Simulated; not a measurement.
**BaTiO3: tests of the settings**

The task, for BaTiO3: see how the length of the Broyden history moves the results, then sweep the mixing preconditioner.

Method: DFT LDA, scalar-relativistic, plane waves, PAW.

3 further runs of the same task are left out: 1 for a broken database entry, 1 that didn't finish, 1 set aside as unsound or not needed.

**1. Starting point**

It takes space group R3m (No. 160, trigonal). The conventional cell has a = 5.655 Å, b = 5.655 Å, c = 6.953 Å, α = 90.00°, β = 90.00°, γ = 120.00°. Ba (site symmetry 3m) has 12 O at 2.79 to 2.88 Å as nearest neighbours. Ti (site symmetry 3m) is surrounded by 6 O at 1.88 to 2.14 Å. Around O (site symmetry m) lie 2 Ti at 1.88 to 2.14 Å.

Structure file:

```
Ba Ti O
1.0
     2.82767    1.63255    2.31773
    -2.82767    1.63255    2.31773
     0.00000   -3.26511    2.31773
Ba Ti O
1 1 3
Direct
  0.00000 0.00000 0.00000
  0.51400 0.51400 0.51400
  0.49160 0.49160 0.98150
  0.49160 0.98150 0.49160
  0.98150 0.49160 0.49160
```

Source of the structure: the Crystallography Open Database. It is taken as it stands there.

**2. The base run, which the others are set against**

File input.yaml:

```yaml
crystal:
  lattice:
    - [2.8276681575, 1.6325549719, 2.317731608]
    - [-2.8276681575, 1.6325549719, 2.317731608]
    - [0.0, -3.2651099438, 2.317731608]
  atoms:
    - { symbol: Ba, position: [0.0, 0.0, 0.0] }
    - { symbol: Ti, position: [0.514, 0.514, 0.514] }
    - { symbol: O, position: [0.4916, 0.4916, 0.9815] }
    - { symbol: O, position: [0.4916, 0.9815, 0.4916] }
    - { symbol: O, position: [0.9815, 0.4916, 0.4916] }
basis:
  ecutwfc: 420
kpoints:
  mp_grid: { grid: [6, 6, 6] }
hamiltonian:
  xc: lda
scf:
  occupations: { method: gaussian, width: 0.02 }
output:
  forces: true
  stress: true
  eigenvalues: true
  populations: true
  write_density: true
  write_potential: true
  elf: true
  volumetric_format: npy
```


**3. Length of the Broyden history: 1**

input.yaml: that of step 2 with these lines changed.

```diff
@@ -19,2 +19,6 @@
   occupations: { method: gaussian, width: 0.02 }
+  mixing: { ndim: 1, algorithm: broyden }
+  max_iter: 120
+  lower_state_search: "off"
+  initial_density: { chi_scale: 0, normalization: atom }
 output:
@@ -23,6 +27 @@
   eigenvalues: true
-  populations: true
-  write_density: true
-  write_potential: true
-  elf: true
-  volumetric_format: npy
```

The run is started by

```bash
$ dft run input.yaml --threads 1 --pin off --max-ram 2560MiB --backend cpu --events-out ev --progress --plain --runs-dir out
```

Standard output:

```text
Warning: RAYON_NUM_THREADS=1 ignored (pool sized by the plan → 1); use --threads N
Engine: dft, x86_64-unknown-linux-gnu
Pseudopotentials: kind: paw
Pseudopotential: Ba, paw, valence charge 10, recommended cutoff 420 eV (normal), Ba.paw
Pseudopotential: Ti, paw, valence charge 12, recommended cutoff 420 eV (normal), Ti.paw
Pseudopotential: O, paw, valence charge 6, recommended cutoff 420 eV (normal), O.paw
Functional definition: SPW92
  exchange = slater_x
  correlation = pw_c
Crystal: 5 atoms, lattice volume = 64.196 Å³
Basis set: ecut = 420 eV, 1237 PW (Γ)
Bands: 25, of which v1, the nominal top of the filled ones, is band 20 counted from 1 (19 counted from 0)
Symmetry: 6 space group operations
Space group: R3m (ITA 160), of the structure as read, at distance tolerance 4.0e-5 Å
k-points: 32 of 216 (time reversal used)
Non-local potential: Ba, projectors of the file, l = 0: 3, l = 1: 2, l = 2: 2, l = 3: 2
Non-local potential: Ti, projectors of the file, l = 0: 3, l = 1: 2, l = 2: 3, l = 3: 1
Non-local potential: O, projectors of the file, l = 0: 2, l = 1: 2, l = 2: 1
PAW form: soft (Blöchl's): semilocal exchange-correlation on the pseudo side does not see the compensation charge
PAW frozen core: Ba, regenerated for the run's functional, and the local potential with it (the file was generated under x = pbe(κ = 0.804, μ = 0.2195149727645171), c = pbe(β = 0.06672455060314922))
PAW frozen core: Ti, regenerated for the run's functional, and the local potential with it (the file was generated under x = pbe(κ = 0.804, μ = 0.2195149727645171), c = pbe(β = 0.06672455060314922))
PAW frozen core: O, regenerated for the run's functional, and the local potential with it (the file was generated under x = pbe(κ = 0.804, μ = 0.2195149727645171), c = pbe(β = 0.06672455060314922))
PAW one-centre angular grid: Ba, 194 points (default); XC on 64 Gauss nodes
PAW one-centre angular grid: Ti, 590 points (default); XC on 64 Gauss nodes
PAW one-centre angular grid: O, 110 points (default); XC on 64 Gauss nodes
Initial density: superposition of atomic densities (neutral atoms: chi_scale 0, normalization atom)
Initial wavefunctions: pseudopotential atomic-orbital guess
Functional: x = slater, c = lda
SCF iter   1: F=—  HF=-9910.171001 eV  |F-HF|=—  |Δ(HF+E_count)|=         —  Δρ=1.77e-1  dr2=2.24e1  ethr=3.10e-3  ⟨swp⟩=6.1  Hψ=3520  notcnv=0
preconditioner: auto → Resta (q_TF=auto, 2.521 Å⁻¹)  ε∞=3.6  [insulator: Δε(μ)=6.118 eV  Ē_g=17.820 eV  σ=0.020 eV  W_gap=1.00  n_scr=18 (ndim 1)  ℏωp=28.6 eV  f_vac=0.000  D(μ)=0.00/eV (n_scr^D=0)  ε∞_Penn≈3.6]
SCF iter   2: F=—  HF=-9905.448085 eV  |F-HF|=—  |Δ(HF+E_count)|=    4.72e0  Δρ=1.08e-1  dr2=5.67e0  ethr=3.10e-3  ⟨swp⟩=4.0  Hψ=2358  notcnv=0  defer=32  κ⁻¹=1.0e0(r=1)
SCF iter   3: F=—  HF=-9904.636919 eV  |F-HF|=—  |Δ(HF+E_count)|=   8.11e-1  Δρ=3.23e-2  dr2=7.62e-1  ethr=3.10e-3  ⟨swp⟩=3.0  Hψ=1964  notcnv=0  defer=32  κ⁻¹=1.0e0(r=1)
SCF iter   4: F=—  HF=-9904.483370 eV  |F-HF|=—  |Δ(HF+E_count)|=   1.54e-1  Δρ=1.60e-2  dr2=1.16e-1  ethr=1.91e-3  ⟨swp⟩=2.2  Hψ=1183  notcnv=0  defer=32  κ⁻¹=1.0e0(r=1)
SCF iter   5: F=—  HF=-9904.454881 eV  |F-HF|=—  |Δ(HF+E_count)|=   2.85e-2  Δρ=6.43e-3  dr2=2.36e-2  ethr=2.91e-4  ⟨swp⟩=2.0  Hψ=979  notcnv=0  defer=32  κ⁻¹=1.0e0(r=1)
SCF iter   6: F=—  HF=-9904.449029 eV  |F-HF|=—  |Δ(HF+E_count)|=   5.85e-3  Δρ=1.05e-3  dr2=7.65e-4  ethr=5.89e-5  ⟨swp⟩=2.2  Hψ=1378  notcnv=0  defer=32  κ⁻¹=1.0e0(r=1)
SCF iter   7: F=—  HF=-9904.448928 eV  |F-HF|=—  |Δ(HF+E_count)|=   1.01e-4  Δρ=6.09e-4  dr2=1.62e-4  ethr=1.91e-6  ⟨swp⟩=2.2  Hψ=1115  notcnv=0  defer=32  κ⁻¹=1.0e0(r=1)
SCF iter   8: F=—  HF=-9904.448919 eV  |F-HF|=—  |Δ(HF+E_count)|=   8.50e-6  Δρ=2.74e-4  dr2=4.10e-5  ethr=4.05e-7  ⟨swp⟩=2.3  Hψ=1203  notcnv=0  defer=32  κ⁻¹=1.0e0(r=1)
SCF iter   9: F=—  HF=-9904.448916 eV  |F-HF|=—  |Δ(HF+E_count)|=   3.68e-6  Δρ=2.02e-4  dr2=1.47e-5  ethr=1.02e-7  ⟨swp⟩=2.2  Hψ=1085  notcnv=0  defer=32  κ⁻¹=1.0e0(r=1)
SCF iter  10: F=—  HF=-9904.448915 eV  |F-HF|=—  |Δ(HF+E_count)|=   7.74e-7  Δρ=9.89e-5  dr2=4.29e-6  ethr=3.68e-8  ⟨swp⟩=2.7  Hψ=1339  notcnv=0  defer=32  κ⁻¹=1.0e0(r=1)
SCF iter  11: F=—  HF=-9904.448915 eV  |F-HF|=—  |Δ(HF+E_count)|=   2.52e-7  Δρ=6.33e-5  dr2=1.47e-6  ethr=1.07e-8  ⟨swp⟩=1.8  Hψ=822  notcnv=0  defer=32  κ⁻¹=1.0e0(r=1)
SCF iter  12: F=—  HF=-9904.448916 eV  |F-HF|=—  |Δ(HF+E_count)|=   2.76e-7  Δρ=3.14e-5  dr2=5.92e-7  ethr=3.68e-9  ⟨swp⟩=2.7  Hψ=1283  notcnv=0  defer=32  κ⁻¹=1.0e0(r=1)
SCF iter  13: F=—  HF=-9904.448916 eV  |F-HF|=—  |Δ(HF+E_count)|=   3.92e-8  Δρ=2.32e-5  dr2=2.62e-7  ethr=1.48e-9  ⟨swp⟩=2.3  Hψ=1128  notcnv=0  defer=32  κ⁻¹=1.0e0(r=1)
SCF iter  14: F=-9904.448916 eV  HF=-9904.448916 eV  |F-HF|=8.13e-9  |Δ(HF+E_count)|=   2.28e-9  Δρ=1.24e-5  dr2=8.65e-8  ethr=2.50e-10  ⟨swp⟩=10.0  Hψ=4324  notcnv=0
SCF 1 converged in 14 iterations: F = -9904.448916 eV  dr2 = 8.65e-8
SCF converged after 14 iterations
Stability not checked: this state was not tested for a lower state beside it, because the mixer in use, unlike msr1, does not test its closes by its own steps (another_mixer; see scf.mixing.algorithm and scf.lower_state_search)
Free energy (F): -9904.448916 eV
Harris-Foulkes:  -9904.448916 eV  (|F-HF|=8.13e-9)
Internal energy: -9904.448916 eV  (E = F + TS)
E sigma→0 (E₀):  -9904.448916 eV
Fermi energy:    11.016134 eV
--- Per-component energies (eV) ---
  E_band       = -149.808697
  E_kinetic    = 966.394261
  E_local      = -2123.600062  (includes V_loc(G=0)·N_el)
  E_nonlocal   = 216.413994
  E_hartree    = 824.783621
  E_xc         = -485.079747
  E_vxc        = -542.413935  (∫ρ·V_xc dr)
  E_paw        = -6495.107357  (= ΣΔE_a)
  E_vpaw       = -316.176339  (= ΣTr[D̂ρ^β])
  E_aug_tail   = 0.007454  (compensation charges beyond the density's cutoff)
  E_ewald      = -2809.160310
  E_core_change = 0.899230  (= ΣΔE_core)
  E_smearing   = -0.000000  (= −TS)
  E_closure    = 0.000000  (closes the sum)
  Σ components = -9904.448916   (vs F -9904.448916, Δ=0.00e0)
--- Forces (eV/Å), atoms counted from 1 ---
  atom   1  Ba     0.00000000    -0.00000000     0.11883016
  atom   2  Ti     0.00000000     0.00000000     0.10371176
  atom   3  O      0.00000000    -0.04397795    -0.07415003
  atom   4  O     -0.03808603     0.02198898    -0.07415003
  atom   5  O      0.03808603     0.02198898    -0.07415003
  max |Σ_I F_I| component: 9.18e-5 eV/Å
--- Stress (GPa, compression-positive) ---
       -6.050200      -0.000000      -0.000000
       -0.000000      -6.050200      -0.000000
       -0.000000      -0.000000      -6.178176
  P = ⅓ Tr σ = -6.0929 GPa (-60.929 kbar)
--- Band table (eV; the first three rows and the last of 32) ---
  k-point 0: bands = ["-45.7405", "-22.3303", "-22.3303", "-22.3216", "-14.7124", "-6.6320", "-5.9330", "-5.9330", "0.1304", "0.1304", "0.1333", "7.6676", "7.6676", "7.6732", "8.5244", "8.5244", "8.7518", "9.3725", "9.5119", "9.5119", "12.1766", "12.1766", "12.3187", "14.4046", "14.4046"]
  k-point 1: bands = ["-45.7403", "-22.3419", "-22.3297", "-22.3229", "-14.6826", "-6.6564", "-5.9241", "-5.9072", "0.1720", "0.1744", "0.2459", "7.2110", "7.5832", "7.5961", "8.2414", "8.2758", "8.5856", "8.9548", "9.3884", "9.4014", "12.2250", "12.5671", "12.5920", "14.4013", "15.0188"]
  k-point 2: bands = ["-45.7398", "-22.3683", "-22.3285", "-22.3223", "-14.6216", "-6.7901", "-5.9060", "-5.7486", "0.2583", "0.2633", "0.4697", "6.3624", "7.3249", "7.3389", "7.8924", "7.9396", "8.2837", "8.3977", "9.0766", "9.1660", "12.2939", "13.2711", "13.3543", "14.3876", "15.8082"]
  k-point 31: bands = ["-45.7377", "-22.3774", "-22.3774", "-22.3685", "-14.4447", "-5.7067", "-5.6971", "-5.6971", "-0.6219", "-0.6219", "-0.6151", "5.4965", "6.1876", "6.1876", "7.5177", "7.5177", "7.5559", "9.8407", "9.8407", "9.8558", "14.2208", "14.3525", "14.3525", "16.5224", "16.5224"]
```

Wall time 4.9 s (1 thread of Intel Xeon 6975P-C (Granite Rapids), shared host); peak memory 0.38 GiB.

This run gives -1980.8898 eV/atom at zero smearing, pressure -6.09 GPa, largest force 0.119 eV/Å and a gap of 2.32 eV on the mesh.

**4. Length of the Broyden history set to 3**

input.yaml: that of step 3 with these lines changed.

```diff
@@ -19,3 +19,3 @@
   occupations: { method: gaussian, width: 0.02 }
-  mixing: { ndim: 1, algorithm: broyden }
+  mixing: { ndim: 3, algorithm: broyden }
   max_iter: 120
```

The run is started by

```bash
$ dft run input.yaml --threads 1 --pin off --max-ram 2560MiB --backend cpu --events-out ev --progress --plain --runs-dir out
```

Standard output, cut to the lines that bear on the results:

```text
Warning: RAYON_NUM_THREADS=1 ignored (pool sized by the plan → 1); use --threads N
[...]
Pseudopotentials: kind: paw
Pseudopotential: Ba, paw, valence charge 10, recommended cutoff 420 eV (normal), Ba.paw
Pseudopotential: Ti, paw, valence charge 12, recommended cutoff 420 eV (normal), Ti.paw
Pseudopotential: O, paw, valence charge 6, recommended cutoff 420 eV (normal), O.paw
Functional definition: SPW92
[...]
Crystal: 5 atoms, lattice volume = 64.196 Å³
Basis set: ecut = 420 eV, 1237 PW (Γ)
Bands: 25, of which v1, the nominal top of the filled ones, is band 20 counted from 1 (19 counted from 0)
Symmetry: 6 space group operations
Space group: R3m (ITA 160), of the structure as read, at distance tolerance 4.0e-5 Å
k-points: 32 of 216 (time reversal used)
[...]
SCF iter   1: F=—  HF=-9910.171001 eV  |F-HF|=—  |Δ(HF+E_count)|=         —  Δρ=1.77e-1  dr2=2.24e1  ethr=3.10e-3  ⟨swp⟩=6.1  Hψ=3520  notcnv=0
[...]
SCF converged after 10 iterations
Stability not checked: this state was not tested for a lower state beside it, because the mixer in use, unlike msr1, does not test its closes by its own steps (another_mixer; see scf.mixing.algorithm and scf.lower_state_search)
Free energy (F): -9904.448916 eV
[...]
E sigma→0 (E₀):  -9904.448916 eV
Fermi energy:    11.016114 eV
[...]
--- Forces (eV/Å), atoms counted from 1 ---
  atom   1  Ba     0.00000000    -0.00000000     0.11879399
  atom   2  Ti     0.00000000     0.00000000     0.10372033
  atom   3  O      0.00000000    -0.04386710    -0.07417578
  atom   4  O     -0.03799002     0.02193355    -0.07417578
  atom   5  O      0.03799002     0.02193355    -0.07417578
[...]
--- Stress (GPa, compression-positive) ---
       -6.050031      -0.000000      -0.000000
       -0.000000      -6.050031      -0.000000
       -0.000000      -0.000000      -6.177945
  P = ⅓ Tr σ = -6.0927 GPa (-60.927 kbar)
--- Band table (eV; the first three rows and the last of 32) ---
[... band rows left out ...]
[...]
```

It took 3.8 s on 1 thread of Intel Xeon 6975P-C (Granite Rapids), shared host; peak memory 0.38 GiB.

Result: -1980.8898 eV/atom at zero smearing, pressure -6.09 GPa, largest force 0.119 eV/Å and a gap of 2.32 eV on the mesh.

**5. Length of the Broyden history set to 5**

input.yaml: that of step 4 with these lines changed.

```diff
@@ -19,3 +19,3 @@
   occupations: { method: gaussian, width: 0.02 }
-  mixing: { ndim: 3, algorithm: broyden }
+  mixing: { ndim: 5, algorithm: broyden }
   max_iter: 120
```

The run is started by

```bash
$ dft run input.yaml --threads 1 --pin off --max-ram 2560MiB --backend cpu --events-out ev --progress --plain --runs-dir out
```

Standard output, cut to the lines that bear on the results:

```text
Warning: RAYON_NUM_THREADS=1 ignored (pool sized by the plan → 1); use --threads N
[...]
Pseudopotentials: kind: paw
Pseudopotential: Ba, paw, valence charge 10, recommended cutoff 420 eV (normal), Ba.paw
Pseudopotential: Ti, paw, valence charge 12, recommended cutoff 420 eV (normal), Ti.paw
Pseudopotential: O, paw, valence charge 6, recommended cutoff 420 eV (normal), O.paw
Functional definition: SPW92
[...]
Crystal: 5 atoms, lattice volume = 64.196 Å³
Basis set: ecut = 420 eV, 1237 PW (Γ)
Bands: 25, of which v1, the nominal top of the filled ones, is band 20 counted from 1 (19 counted from 0)
Symmetry: 6 space group operations
Space group: R3m (ITA 160), of the structure as read, at distance tolerance 4.0e-5 Å
k-points: 32 of 216 (time reversal used)
[...]
SCF iter   1: F=—  HF=-9910.171001 eV  |F-HF|=—  |Δ(HF+E_count)|=         —  Δρ=1.77e-1  dr2=2.24e1  ethr=3.10e-3  ⟨swp⟩=6.1  Hψ=3520  notcnv=0
[...]
SCF converged after 10 iterations
Stability not checked: this state was not tested for a lower state beside it, because the mixer in use, unlike msr1, does not test its closes by its own steps (another_mixer; see scf.mixing.algorithm and scf.lower_state_search)
Free energy (F): -9904.448916 eV
[...]
E sigma→0 (E₀):  -9904.448916 eV
Fermi energy:    11.016168 eV
[...]
--- Forces (eV/Å), atoms counted from 1 ---
  atom   1  Ba     0.00000000     0.00000000     0.11881301
  atom   2  Ti     0.00000000     0.00000000     0.10369487
  atom   3  O      0.00000000    -0.04392998    -0.07416379
  atom   4  O     -0.03804448     0.02196499    -0.07416379
  atom   5  O      0.03804448     0.02196499    -0.07416379
[...]
--- Stress (GPa, compression-positive) ---
       -6.050063      -0.000000      -0.000000
       -0.000000      -6.050063      -0.000000
       -0.000000      -0.000000      -6.178025
  P = ⅓ Tr σ = -6.0927 GPa (-60.927 kbar)
--- Band table (eV; the first three rows and the last of 32) ---
[... band rows left out ...]
[...]
```

It took 3.8 s on 1 thread of Intel Xeon 6975P-C (Granite Rapids), shared host; peak memory 0.38 GiB.

Read-out: -1980.8898 eV/atom at zero smearing, pressure -6.09 GPa, largest force 0.119 eV/Å and a gap of 2.32 eV on the mesh.

**6. Length of the Broyden history set to 8**

input.yaml: that of step 5 with these lines changed.

```diff
@@ -19,3 +19,3 @@
   occupations: { method: gaussian, width: 0.02 }
-  mixing: { ndim: 5, algorithm: broyden }
+  mixing: { ndim: 8, algorithm: broyden }
   max_iter: 120
```

The run is started by

```bash
$ dft run input.yaml --threads 1 --pin off --max-ram 2560MiB --backend cpu --events-out ev --progress --plain --runs-dir out
```

Standard output, cut to the lines that bear on the results:

```text
Warning: RAYON_NUM_THREADS=1 ignored (pool sized by the plan → 1); use --threads N
[...]
Pseudopotentials: kind: paw
Pseudopotential: Ba, paw, valence charge 10, recommended cutoff 420 eV (normal), Ba.paw
Pseudopotential: Ti, paw, valence charge 12, recommended cutoff 420 eV (normal), Ti.paw
Pseudopotential: O, paw, valence charge 6, recommended cutoff 420 eV (normal), O.paw
Functional definition: SPW92
[...]
Crystal: 5 atoms, lattice volume = 64.196 Å³
Basis set: ecut = 420 eV, 1237 PW (Γ)
Bands: 25, of which v1, the nominal top of the filled ones, is band 20 counted from 1 (19 counted from 0)
Symmetry: 6 space group operations
Space group: R3m (ITA 160), of the structure as read, at distance tolerance 4.0e-5 Å
k-points: 32 of 216 (time reversal used)
[...]
SCF iter   1: F=—  HF=-9910.171001 eV  |F-HF|=—  |Δ(HF+E_count)|=         —  Δρ=1.77e-1  dr2=2.24e1  ethr=3.10e-3  ⟨swp⟩=6.1  Hψ=3520  notcnv=0
[...]
SCF converged after 9 iterations
Stability not checked: this state was not tested for a lower state beside it, because the mixer in use, unlike msr1, does not test its closes by its own steps (another_mixer; see scf.mixing.algorithm and scf.lower_state_search)
Free energy (F): -9904.448916 eV
[...]
E sigma→0 (E₀):  -9904.448916 eV
Fermi energy:    11.016117 eV
[...]
--- Forces (eV/Å), atoms counted from 1 ---
  atom   1  Ba     0.00000000    -0.00000000     0.11881406
  atom   2  Ti     0.00000000     0.00000000     0.10361706
  atom   3  O      0.00000000    -0.04394047    -0.07412358
  atom   4  O     -0.03805357     0.02197024    -0.07412358
  atom   5  O      0.03805357     0.02197024    -0.07412358
[...]
--- Stress (GPa, compression-positive) ---
       -6.049849      -0.000000      -0.000000
       -0.000000      -6.049849      -0.000000
       -0.000000      -0.000000      -6.177776
  P = ⅓ Tr σ = -6.0925 GPa (-60.925 kbar)
--- Band table (eV; the first three rows and the last of 32) ---
[... band rows left out ...]
[...]
```

It took 3.9 s on 1 thread of Intel Xeon 6975P-C (Granite Rapids), shared host; peak memory 0.38 GiB.

Read-out: -1980.8898 eV/atom at zero smearing, pressure -6.09 GPa, largest force 0.119 eV/Å and a gap of 2.32 eV on the mesh.

**7. The sweep of the length of the Broyden history side by side**

Each run starts from the atoms' densities, without the program's better default start. The mixer is switched to Broyden's for this series.

```
length of the Broyden history  converged  SCF cycles  energy above the lowest (meV/atom)  CPU time
                            1        yes          14                                0.00     4.8 s
                            3        yes          10                                0.00     3.8 s
                            5        yes          10                                0.00     3.7 s
                            8        yes           9                                0.00     3.7 s
```

Times: CPU seconds on a shared machine, a rough guide.

Residual dr2 (eV) at cycles 1, 3, 5 and 9:

```
length of the Broyden history        1        3        5        9
                            1  2.2e+01  7.6e-01  2.4e-02  1.5e-05
                            3  2.2e+01  7.6e-01  3.5e-02  1.1e-06
                            5  2.2e+01  7.6e-01  3.5e-02  3.0e-07
                            8  2.2e+01  7.6e-01  3.5e-02  8.7e-08
```

**8. Mixing preconditioner set to none**

input.yaml: that of step 6 with these lines changed.

```diff
@@ -19,3 +19,3 @@
   occupations: { method: gaussian, width: 0.02 }
-  mixing: { ndim: 8, algorithm: broyden }
+  mixing: { preconditioner: none }
   max_iter: 120
```

The run is started by

```bash
$ dft run input.yaml --threads 1 --pin off --max-ram 2560MiB --backend cpu --events-out ev --progress --plain --runs-dir out
```

Standard output, cut to the lines that bear on the results:

```text
Warning: RAYON_NUM_THREADS=1 ignored (pool sized by the plan → 1); use --threads N
[...]
Pseudopotentials: kind: paw
Pseudopotential: Ba, paw, valence charge 10, recommended cutoff 420 eV (normal), Ba.paw
Pseudopotential: Ti, paw, valence charge 12, recommended cutoff 420 eV (normal), Ti.paw
Pseudopotential: O, paw, valence charge 6, recommended cutoff 420 eV (normal), O.paw
Functional definition: SPW92
[...]
Crystal: 5 atoms, lattice volume = 64.196 Å³
Basis set: ecut = 420 eV, 1237 PW (Γ)
Bands: 25, of which v1, the nominal top of the filled ones, is band 20 counted from 1 (19 counted from 0)
Symmetry: 6 space group operations
Space group: R3m (ITA 160), of the structure as read, at distance tolerance 4.0e-5 Å
k-points: 32 of 216 (time reversal used)
[...]
SCF iter   1: F=—  HF=-9910.171001 eV  |F-HF|=—  |Δ(HF+E_count)|=         —  Δρ=1.77e-1  dr2=2.24e1  ethr=3.10e-3  ⟨swp⟩=6.1  Hψ=3520  notcnv=0
[...]
SCF iter  12: F=-9904.448916 eV  HF=-9904.448916 eV  |F-HF|=8.68e-9  |Δ(HF+E_count)|=   6.62e-9  Δρ=3.80e-6  dr2=9.45e-9  ethr=1.19e-10  ⟨swp⟩=2.8  Hψ=2617  notcnv=0
[...]
SCF converged after 12 iterations
Free energy (F): -9904.448916 eV
[...]
E sigma→0 (E₀):  -9904.448916 eV
Fermi energy:    11.016177 eV
[...]
--- Forces (eV/Å), atoms counted from 1 ---
  atom   1  Ba     0.00000000    -0.00000000     0.11882735
  atom   2  Ti     0.00000000     0.00000000     0.10372877
  atom   3  O      0.00000000    -0.04395193    -0.07415989
  atom   4  O     -0.03806349     0.02197596    -0.07415989
  atom   5  O      0.03806349     0.02197596    -0.07415989
[...]
--- Stress (GPa, compression-positive) ---
       -6.050118      -0.000000      -0.000000
       -0.000000      -6.050118      -0.000000
       -0.000000      -0.000000      -6.178084
  P = ⅓ Tr σ = -6.0928 GPa (-60.928 kbar)
--- Band table (eV; the first three rows and the last of 32) ---
[... band rows left out ...]
[...]
```

Run time: 4.9 s. Hardware: 1 thread of Intel Xeon 6975P-C (Granite Rapids), shared host; peak memory 0.38 GiB.

This run gives -1980.8898 eV/atom at zero smearing, pressure -6.09 GPa, largest force 0.119 eV/Å and a gap of 2.32 eV on the mesh.

(Part 1 of 2 ends here.)
